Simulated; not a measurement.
# LuZn (Pm-3m): convergence with k mesh

Aim: find how far k mesh must go before the results for LuZn settle, at PBEsol. This setting moves, with any that are tied to it; all else stays.

Everything below comes from runs of the program. Logs are shortened: lines on timing, memory, paths and dates and some standing lists are left out, and cuts for length are marked.

**1. The structure**

The structure is cubic, space group Pm-3m (No. 221). Conventional cell: a = 3.491 Å, b = 3.491 Å, c = 3.491 Å, α = 90.00°, β = 90.00°, γ = 90.00°. Around Lu (site symmetry m-3m) lie 8 Zn at 3.02 Å. Zn (site symmetry m-3m) has 8 Lu at 3.02 Å as nearest neighbours.

**2. With k mesh 2 × 2 × 2**

The input, input.yaml:

```yaml
crystal:
  lattice:
    - [3.491, 0.0, 0.0]
    - [0.0, 3.491, 0.0]
    - [0.0, 0.0, 3.491]
  atoms:
    - { symbol: Lu, position: [0.0, 0.0, 0.0] }
    - { symbol: Zn, position: [0.5, 0.5, 0.5] }
hamiltonian:
  xc: pbesol
  pseudopotentials: { kind: paw }
kpoints:
  mp_grid: { grid: [2, 2, 2] }
scf:
  occupations: { method: fermi_dirac, width: 0.1 }
output:
  forces: true
  stress: true
  eigenvalues: true
```

Potentials or basis: built-in PAW.

Run with:

```console
$ dft run input.yaml --threads 2 --pin off --max-ram 5632MiB --backend cpu --events-out ev --progress --plain --runs-dir out
```

Wall time 0.61 s (2 threads of Arm Neoverse V1, shared host); peak memory 0.29 GiB.

Results:

* Free energy: -17893.0170 eV
* Pressure: -1.3 GPa
* Band gap on the k mesh: none (metal or under the smearing width)

**3. With k mesh 3 × 3 × 3**

Edit input.yaml of step 2 so:

```diff
@@ -12,3 +12,3 @@
 kpoints:
-  mp_grid: { grid: [2, 2, 2] }
+  mp_grid: { grid: [3, 3, 3] }
 scf:
```

Potentials or basis: built-in PAW.

Run with:

```console
$ dft run input.yaml --threads 2 --pin off --max-ram 5632MiB --backend cpu --events-out ev --progress --plain --runs-dir out
```

Run time: 0.54 s. Hardware: 2 threads of Arm Neoverse V1, shared host; peak memory 0.28 GiB.

Results:

```yaml
Free_energy: -17893.0949 eV
Pressure: -4.9 GPa
Band_gap_on_the_k_mesh: none (metal or under the smearing width)
```

**4. With k mesh 4 × 4 × 4**

Edit input.yaml of step 3 so:

```diff
@@ -12,3 +12,3 @@
 kpoints:
-  mp_grid: { grid: [3, 3, 3] }
+  mp_grid: { grid: [4, 4, 4] }
 scf:
```

Run with:

```console
$ dft run input.yaml --threads 2 --pin off --max-ram 5632MiB --backend cpu --events-out ev --progress --plain --runs-dir out
```

Wall time 0.71 s (2 threads of Arm Neoverse V1, shared host); peak memory 0.29 GiB.

What came out:

```yaml
Free_energy: -17892.9127 eV
Pressure: -3.8 GPa
Band_gap_on_the_k_mesh: none (metal or under the smearing width)
```

**5. With k mesh 6 × 6 × 6**

Edit input.yaml of step 4 so:

```diff
@@ -12,3 +12,3 @@
 kpoints:
-  mp_grid: { grid: [4, 4, 4] }
+  mp_grid: { grid: [6, 6, 6] }
 scf:
```

Run with:

```console
$ dft run input.yaml --threads 2 --pin off --max-ram 5632MiB --backend cpu --events-out ev --progress --plain --runs-dir out
```

It took 0.98 s on 2 threads of Arm Neoverse V1, shared host; peak memory 0.31 GiB.

Results:

- Free energy: -17893.0757 eV
- Pressure: -3.5 GPa
- Band gap on the k mesh: none (metal or under the smearing width)

**6. With k mesh 7 × 7 × 7**

Edit input.yaml of step 5 so:

```diff
@@ -12,3 +12,3 @@
 kpoints:
-  mp_grid: { grid: [6, 6, 6] }
+  mp_grid: { grid: [7, 7, 7] }
 scf:
```

Potentials or basis: built-in PAW.

Run with:

```console
$ dft run input.yaml --threads 2 --pin off --max-ram 5632MiB --backend cpu --events-out ev --progress --plain --runs-dir out
```

Wall time 0.96 s (2 threads of Arm Neoverse V1, shared host); peak memory 0.31 GiB.

It converged, with:

```yaml
Free_energy: -17893.0751 eV
Pressure: -3.7 GPa
Band_gap_on_the_k_mesh: none (metal or under the smearing width)
```

**7. With k mesh 9 × 9 × 9**

Edit input.yaml of step 6 so:

```diff
@@ -12,3 +12,3 @@
 kpoints:
-  mp_grid: { grid: [7, 7, 7] }
+  mp_grid: { grid: [9, 9, 9] }
 scf:
```

Run with:

```console
$ dft run input.yaml --threads 2 --pin off --max-ram 5632MiB --backend cpu --events-out ev --progress --plain --runs-dir out
```

It took 1.4 s on 2 threads of Arm Neoverse V1, shared host; peak memory 0.33 GiB.

It converged, with:

```yaml
Free_energy: -17893.0653 eV
Pressure: -3.6 GPa
Band_gap_on_the_k_mesh: none (metal or under the smearing width)
```

**8. With k mesh 10 × 10 × 10**

Edit input.yaml of step 7 so:

```diff
@@ -12,3 +12,3 @@
 kpoints:
-  mp_grid: { grid: [9, 9, 9] }
+  mp_grid: { grid: [10, 10, 10] }
 scf:
```

Run with:

```console
$ dft run input.yaml --threads 2 --pin off --max-ram 5632MiB --backend cpu --events-out ev --progress --plain --runs-dir out
```

Wall time 2.2 s (2 threads of Arm Neoverse V1, shared host); peak memory 0.35 GiB.

Results (log left out):

```yaml
Free_energy: -17893.0650 eV
Pressure: -3.5 GPa
Band_gap_on_the_k_mesh: none (metal or under the smearing width)
```

**9. With k mesh 12 × 12 × 12**

Edit input.yaml of step 8 so:

```diff
@@ -12,3 +12,3 @@
 kpoints:
-  mp_grid: { grid: [10, 10, 10] }
+  mp_grid: { grid: [12, 12, 12] }
 scf:
```

Potentials or basis: built-in PAW.

Run with:

```console
$ dft run input.yaml --threads 2 --pin off --max-ram 5632MiB --backend cpu --events-out ev --progress --plain --runs-dir out
```

Output:

```text
Warning: RAYON_NUM_THREADS=2 ignored (pool sized by the plan → 2); use --threads N
Engine: dft, aarch64-unknown-linux-gnu
Pseudopotentials: kind: paw
Pseudopotential: Lu, paw, valence charge 25, recommended cutoff 420 eV (normal), Lu.paw
Pseudopotential: Zn, paw, valence charge 12, recommended cutoff 420 eV (normal), Zn.paw
Functional definition: PBEsol
  exchange = pbesol_x
  correlation = pbesol_c
Crystal: 2 atoms, lattice volume = 42.545 Å³
Basis set: ecut = 420 eV, 847 PW (Γ), exchange–correlation on 48×48×48 points (8 copies of the dense FFT grid, shifted against one another)
Bands: 23, of which v1, the nominal top of the filled ones, is band 19 counted from 1 (18 counted from 0)
Symmetry: 48 space group operations
Space group: Pm-3m (ITA 221), of the structure as read, at distance tolerance 3.5e-5 Å
k-points: 84 of 1728
Non-local potential: Lu, projectors of the file, l = 0: 3, l = 1: 2, l = 2: 2, l = 3: 3
Non-local potential: Zn, projectors of the file, l = 0: 2, l = 1: 2, l = 2: 3, l = 3: 1
PAW form: soft (Blöchl's): semilocal exchange-correlation on the pseudo side does not see the compensation charge
PAW frozen core: Lu, regenerated for the run's functional, and the local potential with it (the file was generated under x = pbe(κ = 0.804, μ = 0.2195149727645171), c = pbe(β = 0.06672455060314922))
PAW frozen core: Zn, regenerated for the run's functional, and the local potential with it (the file was generated under x = pbe(κ = 0.804, μ = 0.2195149727645171), c = pbe(β = 0.06672455060314922))
PAW one-centre angular grid: Lu, 590 points (default); XC on 64 Gauss nodes
PAW one-centre angular grid: Zn, 590 points (default); XC on 64 Gauss nodes
Initial density: superposition of atomic densities (neutral atoms: chi_scale 0, normalization atom), corrected by the library's trained network
Initial wavefunctions: pseudopotential atomic-orbital guess
Functional: x = pbesol(κ = 0.804, μ = 0.12345679012345678), c = pbesol(β = 0.046)
SCF iter   1: F=—  HF=-17893.071185 eV  |F-HF|=—  |Δ(HF+E_count)|=         —  Δρ=2.96e-3  dr2=2.57e-3  ethr=1.77e-3  ⟨swp⟩=5.4  Hψ=9244  notcnv=0
preconditioner: auto → Kerker (q_TF=auto, 2.666 Å⁻¹)  [metal: Δε(μ)=0.002 eV  Ē_g=12.029 eV  σ=0.100 eV  W_gap=0.01  n_scr=18 (ndim 8)  ℏωp=33.7 eV  f_vac=0.000  D(μ)=1.63/eV (n_scr^D=18)]
SCF iter   2: F=—  HF=-17893.066863 eV  |F-HF|=—  |Δ(HF+E_count)|=   4.32e-3  Δρ=1.10e-3  dr2=3.38e-4  ethr=6.94e-6  ⟨swp⟩=3.2  Hψ=5703  notcnv=0
SCF iter   3: F=—  HF=-17893.065867 eV  |F-HF|=—  |Δ(HF+E_count)|=   9.97e-4  Δρ=7.30e-4  dr2=1.97e-4  ethr=9.13e-7  ⟨swp⟩=3.0  Hψ=4297  notcnv=0
SCF iter   4: F=—  HF=-17893.065783 eV  |F-HF|=—  |Δ(HF+E_count)|=   8.35e-5  Δρ=3.09e-4  dr2=4.80e-5  ethr=5.33e-7  ⟨swp⟩=3.0  Hψ=4582  notcnv=0
SCF iter   5: F=—  HF=-17893.065771 eV  |F-HF|=—  |Δ(HF+E_count)|=   1.23e-5  Δρ=1.23e-4  dr2=8.97e-6  ethr=1.30e-7  ⟨swp⟩=2.2  Hψ=3602  notcnv=0
SCF iter   6: F=—  HF=-17893.065775 eV  |F-HF|=—  |Δ(HF+E_count)|=   3.70e-6  Δρ=1.30e-4  dr2=4.08e-6  ethr=2.42e-8  ⟨swp⟩=2.5  Hψ=4052  notcnv=0
SCF iter   7: F=—  HF=-17893.065769 eV  |F-HF|=—  |Δ(HF+E_count)|=   5.15e-6  Δρ=1.46e-5  dr2=8.55e-8  ethr=2.70e-10  ⟨swp⟩=7.9  Hψ=14759  notcnv=0
SCF iter   8: F=-17893.065769 eV  HF=-17893.065769 eV  |F-HF|=4.10e-8  |Δ(HF+E_count)|=   1.13e-7  Δρ=5.60e-6  dr2=6.08e-9  ethr=2.31e-10  ⟨swp⟩=6.2  Hψ=9407  notcnv=0
SCF 1 converged in 8 iterations: F = -17893.065769 eV  dr2 = 6.08e-9
SCF converged after 8 iterations
Free energy (F): -17893.065769 eV
Harris-Foulkes:  -17893.065769 eV  (|F-HF|=4.10e-8)
Internal energy: -17893.013722 eV  (E = F + TS)
E sigma→0 (E₀):  -17893.039745 eV
Entropy (-TS):   -0.052048 eV (-26.024 meV/atom)
Fermi energy:    13.169764 eV
--- Per-component energies (eV) ---
  E_band       = 57.921353
  E_kinetic    = 549.654654
  E_local      = -8165.387825  (includes V_loc(G=0)·N_el)
  E_nonlocal   = 1191.322556
  E_hartree    = 3415.534560
  E_xc         = -352.961997
  E_vxc        = -310.928047  (∫ρ·V_xc dr)
  E_paw        = -9040.916213  (= ΣΔE_a)
  E_vpaw       = -37.812737  (= ΣTr[D̂ρ^β])
  E_aug_tail   = -0.000333  (compensation charges beyond the density's cutoff)
  E_ewald      = -5492.248646
  E_core_change = 1.989523  (= ΣΔE_core)
  E_smearing   = -0.052048  (= −TS)
  E_closure    = 0.000000  (closes the sum)
  Σ components = -17893.065769   (vs F -17893.065769, Δ=0.00e0)
--- Forces (eV/Å), atoms counted from 1 ---
  atom   1  Lu    -0.00000000     0.00000000     0.00000000
  atom   2  Zn     0.00000000    -0.00000000     0.00000000
  max |Σ_I F_I| component: 2.06e-29 eV/Å
--- Stress (GPa, compression-positive) ---
       -3.564825       0.000000       0.000000
        0.000000      -3.564825       0.000000
        0.000000       0.000000      -3.564825
  P = ⅓ Tr σ = -3.5648 GPa (-35.648 kbar)
--- Band table (eV; the first three rows and the last of 84) ---
  k-point 0: bands = ["-43.1522", "-13.7277", "-13.7277", "-13.7277", "5.2873", "6.0179", "6.0179", "6.2465", "6.2465", "6.2465", "8.0765", "8.0765", "8.0765", "8.0844", "8.0844", "8.0844", "8.1051", "13.3010", "13.3010", "18.0362", "18.0362", "18.0362", "18.1190"]
  k-point 1: bands = ["-43.1517", "-13.7452", "-13.7263", "-13.7263", "5.3974", "6.0222", "6.0327", "6.2430", "6.2430", "6.2472", "8.0765", "8.0780", "8.0780", "8.0807", "8.0865", "8.0865", "8.1059", "13.2481", "13.3282", "17.1910", "17.1910", "17.6298", "18.1278"]
  k-point 2: bands = ["-43.1501", "-13.7926", "-13.7223", "-13.7223", "5.7171", "6.0341", "6.0783", "6.2333", "6.2333", "6.2489", "8.0713", "8.0767", "8.0817", "8.0817", "8.0929", "8.0929", "8.1080", "12.9479", "13.4053", "16.4041", "16.4041", "17.1208", "18.1521"]
  k-point 83: bands = ["-43.1266", "-13.9169", "-13.9169", "-13.9169", "6.1153", "6.1153", "6.1153", "6.4061", "6.4061", "8.0173", "8.0737", "8.0737", "8.0737", "8.1108", "8.1108", "8.1108", "11.2601", "11.2601", "11.2601", "13.0856", "18.1458", "18.1458", "18.1458"]
```

It took 3.1 s on 2 threads of Arm Neoverse V1, shared host; peak memory 0.37 GiB.

Results:

| Quantity | Value |
| --- | --- |
| Free energy | -17893.0658 eV |
| Pressure | -3.6 GPa |
| Band gap on the k mesh | none (metal or under the smearing width) |

**10. The series at a glance**

| k mesh | energy less the tightest run, at zero smearing (meV/atom) | pressure (GPa) | SCF cycles | CPU time (s) | peak memory (GiB) |
| --- | --- | --- | --- | --- | --- |
| 2 × 2 × 2 | 42.98 | -1.31 | 10 | 1 | 0.29 |
| 3 × 3 × 3 | -11.69 | -4.92 | 8 | 0.87 | 0.28 |
| 4 × 4 × 4 | 83.25 | -3.77 | 8 | 1.2 | 0.29 |
| 6 × 6 × 6 | -5.69 | -3.52 | 8 | 1.8 | 0.31 |
| 7 × 7 × 7 | -5.05 | -3.69 | 7 | 1.7 | 0.31 |
| 9 × 9 × 9 | -0.17 | -3.59 | 8 | 2.5 | 0.33 |
| 10 × 10 × 10 | 0.39 | -3.53 | 8 | 4.2 | 0.35 |
| 12 × 12 × 12 | 0.00 | -3.56 | 8 | 6 | 0.37 |

Against the tightest run, the energy stays within 1 meV/atom from 9 × 9 × 9 on; the pressure stays within 0.1 GPa from 9 × 9 × 9 on. Meshes of other sizes hit other points, so gaps and Fermi surfaces needn't settle smoothly. The tightest run that finished is the yardstick and may itself not be fully converged.

Caveats: the PAW data sets come from PBE, with cores solved anew for the run's functional, which leaves a small shift of forces and pressure.
